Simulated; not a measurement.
**Ba: symmetry broken, then relaxed**

Aim: for Ba, break the symmetry and see whether a relaxation comes back.

Method: DFT PBE, scalar-relativistic, plane waves, PAW.

2 further runs of the same task are left out: 1 that didn't finish, 1 set aside as unsound or not needed.

## (1) Starting point

It takes space group Pm-3m (No. 221, cubic). Conventional cell: a = 3.947 Å, b = 3.947 Å, c = 3.947 Å, α = 90.00°, β = 90.00°, γ = 90.00°. Ba (site symmetry m-3m) has 6 Ba at 3.94 to 3.95 Å as nearest neighbours.

As a file:

```xyz
2
Lattice="3.9480 0.0000 0.0000 0.0000 3.9480 0.0000 0.0000 0.0000 7.8874" Properties=species:S:1:pos:R:3 pbc="T T T"
Ba    1.9740    1.9740    1.9719
Ba    1.9740    1.9740    5.9156
```

It goes back to an entry of the Materials Project, which need not be the stable form.

It is built from the cell relaxed beforehand with the same method (61.47 Å³/atom).

## (2) Zero of the scan

Input file input.yaml:

```yaml
crystal:
  lattice:
    - [3.9480357674, 0.0, 0.0]
    - [0.0, 3.9480357674, 0.0]
    - [0.0, 0.0, 7.8874180962]
  atoms:
    - { symbol: Ba, position: [0.5, 0.5, 0.25] }
    - { symbol: Ba, position: [0.5, 0.5, 0.75] }
basis:
  ecutwfc: 420
kpoints:
  mp_grid: { grid: [8, 8, 4] }
hamiltonian:
  xc: pbe
scf:
  occupations: { method: gaussian, width: 0.15 }
output:
  forces: true
  stress: true
  eigenvalues: true
  write_density: true
  write_potential: true
  elf: true
  volumetric_format: npy
```

Run with:

```bash
> dft run input.yaml --threads 2 --pin off --max-ram 5120MiB --backend cpu --events-out ev --progress --plain --runs-dir out
```

Log:

```text
Warning: RAYON_NUM_THREADS=2 ignored (pool sized by the plan → 2); use --threads N
Engine: dft, aarch64-unknown-linux-gnu
Pseudopotentials: kind: paw
Pseudopotential: Ba, paw, valence charge 10, recommended cutoff 420 eV (normal), Ba.paw
Functional definition: PBE
  parameter kappa = 0.804
  parameter beta = 0.06672455060314922
  exchange = pbe_x(kappa = kappa, mu = beta*pi^2/3)
  correlation = pbe_c(beta = beta)
Crystal: 2 atoms, lattice volume = 122.941 Å³
Basis set: ecut = 420 eV, 2435 PW (Γ), exchange–correlation on 54×54×108 points (8 copies of the dense FFT grid, shifted against one another)
Bands: 14, of which v1, the nominal top of the filled ones, is band 10 counted from 1 (9 counted from 0)
Symmetry: 32 space group operations
Space group: P4/mmm (ITA 123), of the structure as read, at distance tolerance 5.0e-5 Å
k-points: 45 of 256
Non-local potential: Ba, projectors of the file, l = 0: 3, l = 1: 2, l = 2: 2, l = 3: 2
PAW form: soft (Blöchl's): semilocal exchange-correlation on the pseudo side does not see the compensation charge
PAW one-centre angular grid: Ba, 194 points (default); XC on 64 Gauss nodes
Initial density: superposition of atomic densities (neutral atoms: chi_scale 0, normalization atom), corrected by the library's trained network
Initial wavefunctions: pseudopotential atomic-orbital guess
Functional: x = pbe(κ = 0.804, μ = 0.2195149727645171), c = pbe(β = 0.06672455060314922)
SCF iter   1: F=—  HF=-11898.480152 eV  |F-HF|=—  |Δ(HF+E_count)|=         —  Δρ=1.73e-3  dr2=1.10e-2  ethr=1.77e-3  ⟨swp⟩=6.1  Hψ=3949  notcnv=0
preconditioner: auto → Kerker (q_TF=auto, 2.016 Å⁻¹)  [metal: Δε(μ)=0.100 eV  Ē_g=1.676 eV  σ=0.150 eV  W_gap=0.35  n_scr=16 (ndim 8)  ℏωp=6.7 eV  f_vac=0.000  D(μ)=1.11/eV (n_scr^D=2)]
SCF iter   2: F=—  HF=-11898.479416 eV  |F-HF|=—  |Δ(HF+E_count)|=   7.35e-4  Δρ=1.28e-3  dr2=6.23e-3  ethr=5.50e-5  ⟨swp⟩=1.7  Hψ=1154  notcnv=0
SCF iter   3: F=—  HF=-11898.478159 eV  |F-HF|=—  |Δ(HF+E_count)|=   1.26e-3  Δρ=4.36e-4  dr2=6.29e-4  ethr=3.11e-5  ⟨swp⟩=1.8  Hψ=750  notcnv=0
SCF iter   4: F=—  HF=-11898.478083 eV  |F-HF|=—  |Δ(HF+E_count)|=   7.59e-5  Δρ=1.24e-4  dr2=2.33e-5  ethr=3.14e-6  ⟨swp⟩=2.7  Hψ=981  notcnv=0
SCF iter   5: F=—  HF=-11898.478080 eV  |F-HF|=—  |Δ(HF+E_count)|=   2.69e-6  Δρ=3.40e-5  dr2=1.17e-6  ethr=1.17e-7  ⟨swp⟩=2.0  Hψ=1089  notcnv=0
SCF iter   6: F=-11898.478081 eV  HF=-11898.478081 eV  |F-HF|=9.66e-8  |Δ(HF+E_count)|=   1.21e-6  Δρ=7.94e-6  dr2=6.90e-8  ethr=5.00e-10  ⟨swp⟩=8.6  Hψ=5322  notcnv=0
SCF 1 converged in 6 iterations: F = -11898.478081 eV  dr2 = 6.90e-8
SCF converged after 6 iterations
Free energy (F): -11898.478081 eV
Harris-Foulkes:  -11898.478081 eV  (|F-HF|=9.66e-8)
Internal energy: -11898.464641 eV  (E = F + TS)
E sigma→0 (E₀):  -11898.471361 eV
Entropy (-TS):   -0.013440 eV (-6.720 meV/atom)
Fermi energy:    5.936733 eV
--- Per-component energies (eV) ---
  E_band       = -171.221265
  E_kinetic    = 333.530643
  E_local      = -772.125100  (includes V_loc(G=0)·N_el)
  E_nonlocal   = 114.261488
  E_hartree    = 246.181602
  E_xc         = -333.411940
  E_vxc        = -267.723509  (∫ρ·V_xc dr)
  E_paw        = -10451.677754  (= ΣΔE_a)
  E_vpaw       = -71.525603  (= ΣTr[D̂ρ^β])
  E_aug_tail   = -0.000003  (compensation charges beyond the density's cutoff)
  E_ewald      = -1035.223576
  E_smearing   = -0.013440  (= −TS)
  E_closure    = -0.000000  (closes the sum)
  Σ components = -11898.478081   (vs F -11898.478081, Δ=0.00e0)
--- Forces (eV/Å), atoms counted from 1 ---
  atom   1  Ba     0.00000000     0.00000000     0.00000000
  atom   2  Ba     0.00000000     0.00000000     0.00000000
  max |Σ_I F_I| component: 0.00e0 eV/Å
--- Stress (GPa, compression-positive) ---
       -0.012494       0.000000       0.000000
       -0.000000      -0.012494       0.000000
        0.000000       0.000000       0.020696
  P = ⅓ Tr σ = -0.0014 GPa (-0.014 kbar)
--- Band table (eV; the first three rows and the last of 45) ---
  k-point 0: bands = ["-23.1975", "-23.1375", "-8.7471", "-8.0330", "-8.0330", "-8.0302", "-7.9655", "-7.9655", "3.3773", "5.2630", "5.9984", "5.9987", "6.5754", "6.7322"]
  k-point 1: bands = ["-23.1888", "-23.1463", "-8.6500", "-8.1441", "-8.0233", "-8.0233", "-7.9755", "-7.9755", "3.6069", "4.8580", "6.0699", "6.2333", "6.4740", "6.9447"]
  k-point 2: bands = ["-23.1677", "-23.1677", "-8.4055", "-8.4055", "-7.9995", "-7.9995", "-7.9995", "-7.9995", "4.1762", "4.1762", "6.2573", "6.2573", "6.7708", "6.7708"]
  k-point 44: bands = ["-23.0524", "-23.0524", "-8.5929", "-8.5929", "-8.5929", "-8.5929", "-8.2377", "-8.2377", "5.3489", "5.3489", "6.7973", "6.7973", "6.7973", "6.7973"]
```

Run time: 3.3 s. Hardware: 2 threads of Arm Neoverse V1, shared host; peak memory 0.38 GiB.

Density in a lattice plane of the grid's cell (edges 3.95 and 7.89 Å, at 0.500 of the third edge), which holds Ba.

Values in e/Å³, 12 rows by 6 columns:
```
0.04 0.05 0.13 0.24 0.13 0.05
0.04 0.13 0.94 1.33 0.94 0.13
0.04 0.24 1.33 0.19 1.33 0.24
0.04 0.13 0.94 1.33 0.94 0.13
0.04 0.05 0.13 0.24 0.13 0.05
0.04 0.04 0.04 0.04 0.04 0.04
0.04 0.05 0.13 0.24 0.13 0.05
0.04 0.13 0.94 1.33 0.94 0.13
0.04 0.24 1.33 0.19 1.33 0.24
0.04 0.13 0.94 1.33 0.94 0.13
0.04 0.05 0.13 0.24 0.13 0.05
0.04 0.04 0.04 0.04 0.04 0.04
```
Columns run along the first of these edges and rows up along the second, over one cell in 6 and 12 even steps from the bottom left corner. Atoms in the plane (fractional): Ba at (0.50, 0.25), Ba at (0.50, 0.75).

ELF in the same plane.

Ten even steps from '0' (0.03) to '9' (0.87):
```
431000000013
211147774111
002699999620
004995159940
005981018950
004995159940
002699999620
211147774111
431000000013
543100000134
431000000013
211147774111
002699999620
004995159940
005981018950
004995159940
002699999620
211147774111
431000000013
543100000134
```
Columns run along the first of these edges and rows up along the second, over one cell in 12 and 20 even steps from the bottom left corner. Atoms in the plane (fractional): Ba at (0.50, 0.25), Ba at (0.50, 0.75).

Both are smooth fields of the valence electrons: close to the nuclei they are not physical.

Outside the cores ELF peaks at 0.74 between the atoms, 3.4 Å from Ba.

The cell is repeated 2 times, 2 atoms in all. The reference gives a free energy of -11898.4781 eV, pressure 0.00 GPa, largest force 0.000 eV/Å and gap on the mesh none (metal).

## (3) Breaking the symmetry

A zone-boundary wave of random shape, sigma 0.25 Å. Displacements in the unstrained cell, with the mean shift removed:

```csv
atom,ux (Å),uy (Å),uz (Å)
Ba1,0.011,0.428,0.128
Ba2,-0.011,-0.428,-0.128
```

## (4) The disturbed cell, one point

Input file input.yaml:

```yaml
crystal:
  lattice:
    - [3.9480357674, 0.0, 0.0]
    - [0.0, 3.9480357674, 0.0]
    - [0.0, 0.0, 7.8874180962]
  atoms:
    - { symbol: Ba, position: [0.5027566305, 0.6083358362, 0.266260331] }
    - { symbol: Ba, position: [0.4972433695, 0.3916641638, 0.733739669] }
basis:
  ecutwfc: 420
kpoints:
  mp_grid: { grid: [8, 8, 4] }
hamiltonian:
  xc: pbe
scf:
  occupations: { method: gaussian, width: 0.15 }
output:
  forces: true
  stress: true
  eigenvalues: true
```

Run with:

```bash
> dft run input.yaml --threads 2 --pin off --max-ram 5120MiB --backend cpu --events-out ev --progress --plain --runs-dir out
```

Log:

```text
Warning: RAYON_NUM_THREADS=2 ignored (pool sized by the plan → 2); use --threads N
[... 8 set-up lines as earlier in the session ...]
Crystal: 2 atoms, lattice volume = 122.941 Å³
Basis set: ecut = 420 eV, 2435 PW (Γ), exchange–correlation on 54×54×108 points (8 copies of the dense FFT grid, shifted against one another)
Bands: 14, of which v1, the nominal top of the filled ones, is band 10 counted from 1 (9 counted from 0)
Symmetry: 2 space group operations
Space group: P-1 (ITA 2), of the structure as read, at distance tolerance 5.0e-5 Å
k-points: 132 of 256
[... 6 set-up lines as earlier in the session ...]
SCF iter   1: F=—  HF=-11898.508371 eV  |F-HF|=—  |Δ(HF+E_count)|=         —  Δρ=1.77e-3  dr2=1.50e-2  ethr=1.77e-3  ⟨swp⟩=6.3  Hψ=11850  notcnv=0
preconditioner: auto → Kerker (q_TF=auto, 2.016 Å⁻¹)  [metal: Δε(μ)=0.003 eV  Ē_g=1.661 eV  σ=0.150 eV  W_gap=0.01  n_scr=16 (ndim 8)  ℏωp=6.7 eV  f_vac=0.000  D(μ)=1.71/eV (n_scr^D=2)]
SCF iter   2: F=—  HF=-11898.507555 eV  |F-HF|=—  |Δ(HF+E_count)|=   8.16e-4  Δρ=1.29e-3  dr2=7.42e-3  ethr=7.49e-5  ⟨swp⟩=1.3  Hψ=2999  notcnv=0
SCF iter   3: F=—  HF=-11898.506484 eV  |F-HF|=—  |Δ(HF+E_count)|=   1.07e-3  Δρ=4.42e-4  dr2=7.73e-4  ethr=3.71e-5  ⟨swp⟩=1.8  Hψ=2068  notcnv=0
SCF iter   4: F=—  HF=-11898.506407 eV  |F-HF|=—  |Δ(HF+E_count)|=   7.68e-5  Δρ=1.73e-4  dr2=4.50e-5  ethr=3.86e-6  ⟨swp⟩=2.3  Hψ=2363  notcnv=0
SCF iter   5: F=—  HF=-11898.506406 eV  |F-HF|=—  |Δ(HF+E_count)|=   1.39e-6  Δρ=3.36e-5  dr2=2.33e-6  ethr=2.25e-7  ⟨swp⟩=2.4  Hψ=3153  notcnv=0
SCF iter   6: F=—  HF=-11898.506407 eV  |F-HF|=—  |Δ(HF+E_count)|=   7.28e-7  Δρ=1.10e-5  dr2=3.00e-7  ethr=1.16e-8  ⟨swp⟩=2.5  Hψ=2652  notcnv=0
SCF iter   7: F=-11898.506407 eV  HF=-11898.506407 eV  |F-HF|=2.65e-8  |Δ(HF+E_count)|=   2.20e-8  Δρ=4.84e-6  dr2=4.91e-8  ethr=5.00e-10  ⟨swp⟩=6.1  Hψ=9870  notcnv=0
SCF 1 converged in 7 iterations: F = -11898.506407 eV  dr2 = 4.91e-8
SCF converged after 7 iterations
Free energy (F): -11898.506407 eV
Harris-Foulkes:  -11898.506407 eV  (|F-HF|=2.65e-8)
Internal energy: -11898.486273 eV  (E = F + TS)
E sigma→0 (E₀):  -11898.496340 eV
Entropy (-TS):   -0.020134 eV (-10.067 meV/atom)
Fermi energy:    5.956952 eV
--- Per-component energies (eV) ---
  E_band       = -170.504769
  E_kinetic    = 333.692559
  E_local      = -778.477422  (includes V_loc(G=0)·N_el)
  E_nonlocal   = 114.291494
  E_hartree    = 249.654577
  E_xc         = -333.454304
  E_vxc        = -267.786249  (∫ρ·V_xc dr)
  E_paw        = -10451.690553  (= ΣΔE_a)
  E_vpaw       = -71.536178  (= ΣTr[D̂ρ^β])
  E_aug_tail   = -0.000003  (compensation charges beyond the density's cutoff)
  E_ewald      = -1032.502621
  E_smearing   = -0.020134  (= −TS)
  E_closure    = 0.000000  (closes the sum)
  Σ components = -11898.506407   (vs F -11898.506407, Δ=0.00e0)
--- Forces (eV/Å), atoms counted from 1 ---
  atom   1  Ba     0.00558946     0.15187904    -0.32717989
  atom   2  Ba    -0.00558946    -0.15187904     0.32717989
  max |Σ_I F_I| component: 0.00e0 eV/Å
--- Stress (GPa, compression-positive) ---
       -0.140563      -0.000537      -0.006599
       -0.000537       0.496789      -0.246555
       -0.006599      -0.246555      -0.112700
  P = ⅓ Tr σ = 0.0812 GPa (0.812 kbar)
--- Band table (eV; the first three rows and the last of 132) ---
  k-point 0: bands = ["-23.1533", "-23.0917", "-8.6806", "-8.0114", "-7.9918", "-7.9581", "-7.9508", "-7.9233", "3.3723", "5.1619", "6.0024", "6.2753", "6.4725", "6.8864"]
  k-point 1: bands = ["-23.1481", "-23.0969", "-8.6141", "-8.0933", "-7.9854", "-7.9609", "-7.9441", "-7.9299", "3.5987", "4.8219", "6.1005", "6.3048", "6.4402", "6.9565"]
  k-point 2: bands = ["-23.1417", "-23.1036", "-8.5177", "-8.2029", "-7.9769", "-7.9558", "-7.9474", "-7.9387", "4.0918", "4.2516", "6.1838", "6.2702", "6.5993", "6.8347"]
  k-point 131: bands = ["-23.0239", "-22.9898", "-8.5894", "-8.5841", "-8.5728", "-8.5285", "-8.2780", "-8.0310", "5.1678", "5.3061", "6.3362", "6.5927", "6.9534", "7.3122"]
```

It took 7.1 s on 2 threads of Arm Neoverse V1, shared host; peak memory 0.48 GiB.

[end of part 1 of 2]
